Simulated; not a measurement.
# C6H15In: single points with varied inputs

How do the results and run time of C6H15In respond when the settings are drawn wide?

Computed with an electronic-structure code, Gaussian basis. Level: the settings change from run to run.

### Step 1. The molecule

An earlier PBE0-D4 in a triple-zeta def2 set relaxation fixed the geometry. In takes a core potential in def2 sets; no spin-orbit term is included.

SMILES `C[CH](C)[InH][CH](C)C`, 22 atoms, charge 0, spin multiplicity 1.

Atoms are counted from 1 here; the program's logs count them from 0.

Bond lengths: C1–C2 1.521 Å, C1–H8 1.093 Å, C1–H9 1.095 Å, C1–H10 1.099 Å, C2–C3 1.526 Å, C2–In4 2.188 Å, C2–H11 1.096 Å, C3–H12 1.094 Å, C3–H13 1.098 Å, C3–H14 1.096 Å, In4–C5 2.188 Å, In4–H15 1.745 Å, C5–C6 1.523 Å, C5–C7 1.523 Å, C5–H16 1.098 Å, C6–H17 1.098 Å, C6–H18 1.093 Å, C6–H19 1.095 Å and more. Angles: C2–C1–H8 112.4°, C2–C1–H9 111.6°, C2–C1–H10 111.2°, H8–C1–H9 107.1°, H8–C1–H10 107.3°, H9–C1–H10 107.0°, C1–C2–C3 111.4°, C1–C2–In4 112.9°, C1–C2–H11 108.9°, C3–C2–In4 109.6°, C3–C2–H11 108.0°, In4–C2–H11 105.8°, C2–C3–H12 112.5°, C2–C3–H13 111.0°, C2–C3–H14 111.9°, H12–C3–H13 107.2°, H12–C3–H14 107.6°, H13–C3–H14 106.4° and more.

Coordinates:

```xyz
22

C     0.49509   -2.69468   -1.66555
C     0.78931   -1.42498   -0.88213
C     1.56106   -1.72863    0.39839
In   -1.01527   -0.28435   -0.40059
C    -0.88937    1.82397    0.17087
C    -1.90404    2.19187    1.24527
C     0.52225    2.23363    0.56885
H    -0.00073   -2.49140   -2.61867
H    -0.15405   -3.37381   -1.10388
H     1.41883   -3.24572   -1.88935
H     1.40517   -0.76112   -1.50005
H     1.84328   -0.82229    0.94187
H     2.48730   -2.27643    0.17841
H     0.98415   -2.35907    1.08384
H    -2.56943   -1.07625   -0.43054
H    -1.15695    2.36140   -0.74877
H    -1.87443    3.26723    1.46644
H    -2.92743    1.94454    0.95178
H    -1.70193    1.67310    2.18833
H     0.85177    1.71865    1.47730
H     0.57926    3.30992    0.77965
H     1.25616    2.01442   -0.21147
```

### Step 2. revPBE/def2-mTZVPP

Set apart from the defaults: multiplicity 3, finite nuclei.

in.yaml reads:

```yaml
crystal:
  periodic: [false, false, false]
  atoms:
    - {symbol: C, position_ang: [0.495087, -2.694683, -1.665548]}
    - {symbol: C, position_ang: [0.789307, -1.424977, -0.882130]}
    - {symbol: C, position_ang: [1.561058, -1.728629, 0.398386]}
    - {symbol: In, position_ang: [-1.015274, -0.284346, -0.400587]}
    - {symbol: C, position_ang: [-0.889368, 1.823966, 0.170874]}
    - {symbol: C, position_ang: [-1.904037, 2.191870, 1.245266]}
    - {symbol: C, position_ang: [0.522253, 2.233633, 0.568849]}
    - {symbol: H, position_ang: [-0.000727, -2.491403, -2.618672]}
    - {symbol: H, position_ang: [-0.154050, -3.373807, -1.103882]}
    - {symbol: H, position_ang: [1.418831, -3.245721, -1.889354]}
    - {symbol: H, position_ang: [1.405174, -0.761120, -1.500055]}
    - {symbol: H, position_ang: [1.843277, -0.822295, 0.941872]}
    - {symbol: H, position_ang: [2.487303, -2.276429, 0.178414]}
    - {symbol: H, position_ang: [0.984151, -2.359071, 1.083845]}
    - {symbol: H, position_ang: [-2.569433, -1.076249, -0.430539]}
    - {symbol: H, position_ang: [-1.156952, 2.361400, -0.748765]}
    - {symbol: H, position_ang: [-1.874425, 3.267226, 1.466444]}
    - {symbol: H, position_ang: [-2.927427, 1.944542, 0.951778]}
    - {symbol: H, position_ang: [-1.701934, 1.673098, 2.188326]}
    - {symbol: H, position_ang: [0.851766, 1.718652, 1.477297]}
    - {symbol: H, position_ang: [0.579261, 3.309921, 0.779645]}
    - {symbol: H, position_ang: [1.256158, 2.014420, -0.211473]}
basis:
  gaussian: {orbitals: def2-mTZVPP, nuclear_model: gaussian}
magnetization: {spin_polarized: true, initial_magnetization: 2}
hamiltonian: {xc: {name: revPBE}}
output: {forces: true}
```

Started as:

```
$ dft run in.yaml --threads 4 --pin off --events-out ev --progress --plain --max-ram 66560MiB --backend cpu
```

The program printed (excerpt; [...] marks lines left out):

```text
Functional definition: revPBE
  name "revPBE"
  cite "Zhang & Yang, Phys. Rev. Lett. 80, 890 (1998) doi:10.1103/PhysRevLett.80.890"
  cite "Perdew, Burke & Ernzerhof, Phys. Rev. Lett. 77, 3865 (1996) doi:10.1103/PhysRevLett.77.3865"
[...]
2338 factors; their error is unknown
[...]
mean field -11638.06895775 eV, -427.6911456308 hartree, gradient 1.1e-5 eV, S^2 2.007706; 6 other end points of the search recorded, 0 dependent functions left out
[...]
reference -11638.06906257 eV, -427.6911494828 hartree; 37, 35 occupied and 188, 190 virtual orbitals, 2338 factors
Total energy: -11638.06906257 eV, -427.6911494828 hartree
Atom 0 at     0.495087    -2.694683    -1.665548 Å, force    -0.951784     0.288133    -0.020209 eV/Å
Atom 1 at     0.789307    -1.424977    -0.882130 Å, force     2.568902    -0.933234    -0.192187 eV/Å
Atom 2 at     1.561058    -1.728629     0.398386 Å, force    -0.337563     0.204512     0.326589 eV/Å
Atom 3 at    -1.015274    -0.284346    -0.400587 Å, force    -2.140281    -0.975043    -0.212857 eV/Å
Atom 4 at    -0.889368     1.823966     0.170874 Å, force     0.727093     2.544940     0.642767 eV/Å
Atom 5 at    -1.904037     2.191870     1.245266 Å, force    -0.150399    -0.909713     0.036859 eV/Å
Atom 6 at     0.522253     2.233633     0.568849 Å, force     0.143974    -0.439295    -0.030288 eV/Å
Atom 7 at    -0.000727    -2.491403    -2.618672 Å, force    -0.090472     0.076151    -0.237976 eV/Å
Atom 8 at    -0.154050    -3.373807    -1.103882 Å, force    -0.128584    -0.226137     0.160197 eV/Å
Atom 9 at     1.418831    -3.245721    -1.889354 Å, force     0.323088     0.026283     0.067056 eV/Å
Atom 10 at     1.405174    -0.761120    -1.500055 Å, force    -0.177669     0.407072    -0.155054 eV/Å
Atom 11 at     1.843277    -0.822295     0.941872 Å, force     0.064917     0.155964     0.103253 eV/Å
Atom 12 at     2.487303    -2.276429     0.178414 Å, force     0.324006    -0.146877    -0.229442 eV/Å
Atom 13 at     0.984151    -2.359071     1.083845 Å, force    -0.155912    -0.107963     0.144836 eV/Å
Atom 14 at    -2.569433    -1.076249    -0.430539 Å, force     0.040230     0.007698    -0.006792 eV/Å
Atom 15 at    -1.156952     2.361400    -0.748765 Å, force    -0.076291    -0.364031    -0.414693 eV/Å
Atom 16 at    -1.874425     3.267226     1.466444 Å, force     0.113931     0.338993    -0.149468 eV/Å
Atom 17 at    -2.927427     1.944542     0.951778 Å, force    -0.277468    -0.021329    -0.083811 eV/Å
Atom 18 at    -1.701934     1.673098     2.188326 Å, force     0.066134    -0.133262     0.227138 eV/Å
Atom 19 at     0.851766     1.718652     1.477297 Å, force     0.035755    -0.109664     0.251129 eV/Å
Atom 20 at     0.579261     3.309921     0.779645 Å, force    -0.082592     0.302911    -0.001936 eV/Å
Atom 21 at     1.256158     2.014420    -0.211473 Å, force     0.160985     0.013895    -0.225114 eV/Å
Dipole moment:     0.650124     0.276657     0.097862 e Å
```

Wall time 28 s (4 threads, shared host); peak memory 1 GiB.

Largest force 2.740 eV/Å, dipole 3.43 D, ⟨S²⟩ 2.008.

### Step 3. r2SCANh/x2c-TZVPPall

Edit in.yaml of step 2 so:

```diff
@@ -26,5 +26,4 @@
 basis:
-  gaussian: {orbitals: def2-mTZVPP, nuclear_model: gaussian}
-magnetization: {spin_polarized: true, initial_magnetization: 2}
-hamiltonian: {xc: {name: revPBE}}
+  gaussian: {orbitals: x2c-TZVPPall}
+hamiltonian: {xc: {name: r2SCANh}}
 output: {forces: true}
```

Started as:

```
$ dft run in.yaml --threads 4 --pin off --events-out ev --progress --plain --max-ram 66560MiB --backend cuda --devices 0, --max-vram 37GiB
```

The program printed (excerpt; [...] marks lines left out):

```text
Functional definition: r2SCANh
  name "r2SCANh"
  cite "Bursch, Neugebauer, Ehlert & Grimme, J. Chem. Phys. 156, 134105 (2022) doi:10.1063/5.0086040"
  cite "Furness, Kaplan, Ning, Perdew & Sun, J. Phys. Chem. Lett. 11, 8208 (2020) doi:10.1021/acs.jpclett.0c02405"
  cite "Furness, Kaplan, Ning, Perdew & Sun, J. Phys. Chem. Lett. 11, 9248 (2020) doi:10.1021/acs.jpclett.0c03077"
  parent r2scan
[...]
2595 factors; their error is unknown
[...]
mean field -166498.60627723 eV, -6118.7109238794 hartree, gradient 3.7e-5 eV, S^2 0.000000; 0 other end points of the search recorded, 0 dependent functions left out
[...]
reference -166498.60629390 eV, -6118.7109244921 hartree; 50, 50 occupied and 406, 406 virtual orbitals, 2595 factors
Total energy: -166498.60629390 eV, -6118.7109244921 hartree
Relativity: scalar
[...]
Atom 12 at     2.487303    -2.276429     0.178414 Å, force    -0.059854     0.033047     0.013737 eV/Å
Atom 13 at     0.984151    -2.359071     1.083845 Å, force     0.034988     0.043583    -0.052497 eV/Å
Atom 14 at    -2.569433    -1.076249    -0.430539 Å, force     0.004590     0.001245    -0.000165 eV/Å
Atom 15 at    -1.156952     2.361400    -0.748765 Å, force     0.013513    -0.025206     0.049847 eV/Å
Atom 16 at    -1.874425     3.267226     1.466444 Å, force    -0.000459    -0.068884    -0.010666 eV/Å
Atom 17 at    -2.927427     1.944542     0.951778 Å, force     0.079889     0.020659     0.024686 eV/Å
Atom 18 at    -1.701934     1.673098     2.188326 Å, force    -0.009908     0.035070    -0.071030 eV/Å
Atom 19 at     0.851766     1.718652     1.477297 Å, force    -0.032428     0.038369    -0.065187 eV/Å
Atom 20 at     0.579261     3.309921     0.779645 Å, force    -0.002666    -0.068446    -0.011622 eV/Å
Atom 21 at     1.256158     2.014420    -0.211473 Å, force    -0.052961     0.013693     0.058166 eV/Å
Dipole moment:     0.133770     0.096445    -0.044776 e Å
```

Run time: 15 s. Hardware: 1 × H100 (card shared with other runs) with 4 threads, shared host; peak host memory 1.1 GiB.

Largest force 0.135 eV/Å, dipole 0.82 D.

### Step 4. r2SCAN0/def2-SVPD

Options: a grid of angular degree 11, D3(BJ) dispersion.

Edit in.yaml of step 3 so:

```diff
@@ -26,4 +26,4 @@
 basis:
-  gaussian: {orbitals: x2c-TZVPPall}
-hamiltonian: {xc: {name: r2SCANh}}
+  gaussian: {orbitals: def2-SVPD, final_grid: {core_spheres: 5, valence_spheres: 4, degree: 11}}
+hamiltonian: {xc: {name: r2SCAN0}, dispersion: d3bj}
 output: {forces: true}
```

Started as:

```
$ dft run in.yaml --threads 4 --pin off --events-out ev --progress --plain --max-ram 66560MiB --backend cpu
```

The program printed (excerpt; [...] marks lines left out):

```text
Warning: the engine holds no damping parameters fitted to this dispersion correction and functional, so the run takes those fitted to r2scan0 beside the three-body term, which d3bj leaves out (hamiltonian.dispersion, under Limitations)
Functional definition: r2SCAN0
  name "r2SCAN0"
  cite "Bursch, Neugebauer, Ehlert & Grimme, J. Chem. Phys. 156, 134105 (2022) doi:10.1063/5.0086040"
  cite "Furness, Kaplan, Ning, Perdew & Sun, J. Phys. Chem. Lett. 11, 8208 (2020) doi:10.1021/acs.jpclett.0c02405"
  cite "Furness, Kaplan, Ning, Perdew & Sun, J. Phys. Chem. Lett. 11, 9248 (2020) doi:10.1021/acs.jpclett.0c03077"
  parent r2scan
[...]
2389 factors; their error is unknown
[...]
mean field -11631.86779371 eV, -427.4632570555 hartree, gradient 6.7e-5 eV, S^2 0.000000; 0 other end points of the search recorded, 0 dependent functions left out
[...]
reference -11631.86780613 eV, -427.4632575121 hartree; 36, 36 occupied and 236, 236 virtual orbitals, 2389 factors
[...]
Atom 11 at     1.843277    -0.822295     0.941872 Å, force    -0.082233     0.062732     0.019019 eV/Å
Atom 12 at     2.487303    -2.276429     0.178414 Å, force    -0.000249    -0.050472    -0.085809 eV/Å
Atom 13 at     0.984151    -2.359071     1.083845 Å, force    -0.060446    -0.013521     0.054172 eV/Å
Atom 14 at    -2.569433    -1.076249    -0.430539 Å, force     0.056757     0.069529    -0.004256 eV/Å
Atom 15 at    -1.156952     2.361400    -0.748765 Å, force    -0.086697    -0.063178    -0.117762 eV/Å
Atom 16 at    -1.874425     3.267226     1.466444 Å, force     0.032336     0.090100     0.033935 eV/Å
Atom 17 at    -2.927427     1.944542     0.951778 Å, force    -0.122798    -0.008971    -0.059026 eV/Å
Atom 18 at    -1.701934     1.673098     2.188326 Å, force     0.046138    -0.002089     0.078829 eV/Å
Atom 19 at     0.851766     1.718652     1.477297 Å, force     0.031512     0.032397     0.120356 eV/Å
Atom 20 at     0.579261     3.309921     0.779645 Å, force     0.034229     0.069476     0.075555 eV/Å
Atom 21 at     1.256158     2.014420    -0.211473 Å, force     0.071032     0.009010    -0.076276 eV/Å
Dipole moment:     0.131707     0.094626    -0.044448 e Å
```

Run time: 8 s. Hardware: 4 threads, shared host; peak memory 0.8 GiB.

Largest force 0.354 eV/Å, dipole 0.81 D.

### Step 5. PBE-QIDH/def2-SVPD

Set apart from the defaults: multiplicity 3, atoms shaken by 0.15 Å, a grid of angular degree 47.

in.yaml reads:

```yaml
crystal:
  periodic: [false, false, false]
  atoms:
    - {symbol: C, position_ang: [0.412497, -2.719024, -1.560243]}
    - {symbol: C, position_ang: [0.674196, -1.499459, -0.981916]}
    - {symbol: C, position_ang: [1.537229, -1.792285, 0.485435]}
    - {symbol: In, position_ang: [-1.306563, -0.262211, -0.516690]}
    - {symbol: C, position_ang: [-0.829691, 1.804588, 0.311230]}
    - {symbol: C, position_ang: [-1.852020, 2.324180, 1.250102]}
    - {symbol: C, position_ang: [0.391553, 2.118015, 0.344046]}
    - {symbol: H, position_ang: [-0.141253, -2.489407, -2.582802]}
    - {symbol: H, position_ang: [-0.096194, -3.411592, -1.219515]}
    - {symbol: H, position_ang: [1.329173, -3.165602, -1.880283]}
    - {symbol: H, position_ang: [1.518596, -0.698472, -1.451923]}
    - {symbol: H, position_ang: [1.927113, -0.731007, 1.126740]}
    - {symbol: H, position_ang: [2.934901, -2.019234, 0.525712]}
    - {symbol: H, position_ang: [1.126657, -2.434582, 1.380862]}
    - {symbol: H, position_ang: [-2.604616, -0.986479, -0.603164]}
    - {symbol: H, position_ang: [-1.059589, 2.299620, -0.616493]}
    - {symbol: H, position_ang: [-1.868299, 3.155637, 1.588216]}
    - {symbol: H, position_ang: [-2.947618, 1.964984, 1.037774]}
    - {symbol: H, position_ang: [-1.481396, 1.614177, 2.228810]}
    - {symbol: H, position_ang: [0.729909, 1.654130, 1.571207]}
    - {symbol: H, position_ang: [0.458818, 3.085225, 0.914305]}
    - {symbol: H, position_ang: [1.322285, 2.062851, -0.365217]}
basis:
  gaussian: {orbitals: def2-SVPD, final_grid: {core_spheres: 20, valence_spheres: 16, degree: 47}}
magnetization: {spin_polarized: true, initial_magnetization: 2}
hamiltonian: {xc: {name: PBE-QIDH}}
```

The command is unchanged.

The program printed (excerpt; [...] marks lines left out):

```text
Functional definition: PBE-QIDH
  name "PBE-QIDH"
  cite "Brémond, Sancho-García, Pérez-Jiménez & Adamo, J. Chem. Phys. 141, 031101 (2014) doi:10.1063/1.4890314"
  cite "Perdew, Burke & Ernzerhof, Phys. Rev. Lett. 77, 3865 (1996) doi:10.1103/PhysRevLett.77.3865"
[...]
2827 factors; integrals over basis functions are off by at most 1.0e-3 eV
[...]
mean field -11593.80068427 eV, -426.0643165867 hartree, gradient 4.6e-6 eV, S^2 2.066193; 4 other end points of the search recorded, 0 dependent functions left out
10 core orbitals not correlated: weight in the atoms' cores, before any rotation towards them, 1.000 or more for the frozen orbitals, at most 0.000 for the correlated occupied ones
reference -11593.80070627 eV, -426.0643173949 hartree; 27, 25 occupied and 235, 237 virtual orbitals, 2827 factors
second order -32.71714233 eV of doubles, -0.00000000 eV of singles
Total energy: -11604.70642038 eV, -426.4650949964 hartree
```

Wall time 85 s (4 threads, shared host); peak memory 1.7 GiB.

⟨S²⟩ 2.066.

### Step 6. RPBE/def2-TZVP

This run has D3(BJ) dispersion.

in.yaml reads:

```yaml
crystal:
  periodic: [false, false, false]
  atoms:
    - {symbol: C, position_ang: [0.495087, -2.694683, -1.665548]}
    - {symbol: C, position_ang: [0.789307, -1.424977, -0.882130]}
    - {symbol: C, position_ang: [1.561058, -1.728629, 0.398386]}
    - {symbol: In, position_ang: [-1.015274, -0.284346, -0.400587]}
    - {symbol: C, position_ang: [-0.889368, 1.823966, 0.170874]}
    - {symbol: C, position_ang: [-1.904037, 2.191870, 1.245266]}
    - {symbol: C, position_ang: [0.522253, 2.233633, 0.568849]}
    - {symbol: H, position_ang: [-0.000727, -2.491403, -2.618672]}
    - {symbol: H, position_ang: [-0.154050, -3.373807, -1.103882]}
    - {symbol: H, position_ang: [1.418831, -3.245721, -1.889354]}
    - {symbol: H, position_ang: [1.405174, -0.761120, -1.500055]}
    - {symbol: H, position_ang: [1.843277, -0.822295, 0.941872]}
    - {symbol: H, position_ang: [2.487303, -2.276429, 0.178414]}
    - {symbol: H, position_ang: [0.984151, -2.359071, 1.083845]}
    - {symbol: H, position_ang: [-2.569433, -1.076249, -0.430539]}
    - {symbol: H, position_ang: [-1.156952, 2.361400, -0.748765]}
    - {symbol: H, position_ang: [-1.874425, 3.267226, 1.466444]}
    - {symbol: H, position_ang: [-2.927427, 1.944542, 0.951778]}
    - {symbol: H, position_ang: [-1.701934, 1.673098, 2.188326]}
    - {symbol: H, position_ang: [0.851766, 1.718652, 1.477297]}
    - {symbol: H, position_ang: [0.579261, 3.309921, 0.779645]}
    - {symbol: H, position_ang: [1.256158, 2.014420, -0.211473]}
basis:
  gaussian: {orbitals: def2-TZVP}
hamiltonian: {xc: {name: RPBE}, dispersion: d3bj}
output: {forces: true}
```

Same command.

The program printed (excerpt; [...] marks lines left out):

```text
Functional definition: RPBE
  name "RPBE"
  cite "Hammer, Hansen & Nørskov, Phys. Rev. B 59, 7413 (1999) doi:10.1103/PhysRevB.59.7413"
  cite "Perdew, Burke & Ernzerhof, Phys. Rev. Lett. 77, 3865 (1996) doi:10.1103/PhysRevLett.77.3865"
[...]
2128 factors; their error is unknown
[...]
mean field -11644.55585147 eV, -427.9295345781 hartree, gradient 2.9e-5 eV, S^2 0.000000; 0 other end points of the search recorded, 0 dependent functions left out
[...]
reference -11644.55592573 eV, -427.9295373072 hartree; 36, 36 occupied and 290, 290 virtual orbitals, 2128 factors
Total energy: -11647.06908404 eV, -428.0218941714 hartree
Atom 0 at     0.495087    -2.694683    -1.665548 Å, force    -0.071437    -0.004343    -0.010843 eV/Å
Atom 1 at     0.789307    -1.424977    -0.882130 Å, force     0.013289     0.038618    -0.051311 eV/Å
[...]
Atom 12 at     2.487303    -2.276429     0.178414 Å, force     0.203640    -0.128684    -0.063110 eV/Å
Atom 13 at     0.984151    -2.359071     1.083845 Å, force    -0.147820    -0.127892     0.129472 eV/Å
Atom 14 at    -2.569433    -1.076249    -0.430539 Å, force    -0.207044    -0.109379    -0.000285 eV/Å
Atom 15 at    -1.156952     2.361400    -0.748765 Å, force    -0.054897     0.063938    -0.190698 eV/Å
Atom 16 at    -1.874425     3.267226     1.466444 Å, force     0.019083     0.245502     0.046990 eV/Å
Atom 17 at    -2.927427     1.944542     0.951778 Å, force    -0.213110    -0.071686    -0.078084 eV/Å
Atom 18 at    -1.701934     1.673098     2.188326 Å, force     0.060937    -0.127505     0.188083 eV/Å
Atom 19 at     0.851766     1.718652     1.477297 Å, force     0.047521    -0.125485     0.183260 eV/Å
Atom 20 at     0.579261     3.309921     0.779645 Å, force    -0.002848     0.244245     0.048972 eV/Å
Atom 21 at     1.256158     2.014420    -0.211473 Å, force     0.142405    -0.068755    -0.173458 eV/Å
Dipole moment:     0.143715     0.103024    -0.045693 e Å
```

It took 8.5 s on 4 threads, shared host; peak memory 0.6 GiB.

Largest force 0.252 eV/Å, dipole 0.88 D.

### Step 7. wB97/def2-TZVPP

Edit in.yaml of step 6 so:

```diff
@@ -26,4 +26,3 @@
 basis:
-  gaussian: {orbitals: def2-TZVP}
-hamiltonian: {xc: {name: RPBE}, dispersion: d3bj}
-output: {forces: true}
+  gaussian: {orbitals: def2-TZVPP}
+hamiltonian: {xc: {name: wB97}}
```

Started as:

```
$ dft run in.yaml --threads 4 --pin off --events-out ev --progress --plain --max-ram 66560MiB --backend cuda --devices 0, --max-vram 37GiB
```

The program printed (excerpt; [...] marks lines left out):

```text
Functional definition: wB97
  name "wB97"
  cite "Chai & Head-Gordon, J. Chem. Phys. 128, 084106 (2008) doi:10.1063/1.2834918"
  cite "Becke, J. Chem. Phys. 107, 8554 (1997) doi:10.1063/1.475007"
[...]
  # The coefficients of nought are those of the uniform gas.
[...]
      + integral(e_c_pw_opposite_spin*poly(b97_u_opposite, 1, cos1, cos2, cos3, cos4))
2353 factors; their error is unknown
807 factors; integrals over basis functions are off by at most 2.2e-5 eV
[...]
mean field -11642.34277897 eV, -427.8482056636 hartree, gradient 5.7e-5 eV, S^2 0.000000; 0 other end points of the search recorded, 0 dependent functions left out
reference -11642.34276222 eV, -427.8482050483 hartree; 36, 36 occupied and 410, 410 virtual orbitals, 2353 factors
Total energy: -11642.34276222 eV, -427.8482050483 hartree
```

It took 11 s on 1 × H100 (card shared with other runs) with 4 threads, shared host; peak host memory 1 GiB.

(Continued in part 2 of 2.)

Hardware used for the timed runs behind this: 4 threads (processor not recorded), plus one NVIDIA H100 GPU for 3 of the runs. Some GPUs were shared with other jobs. The program was a development build.
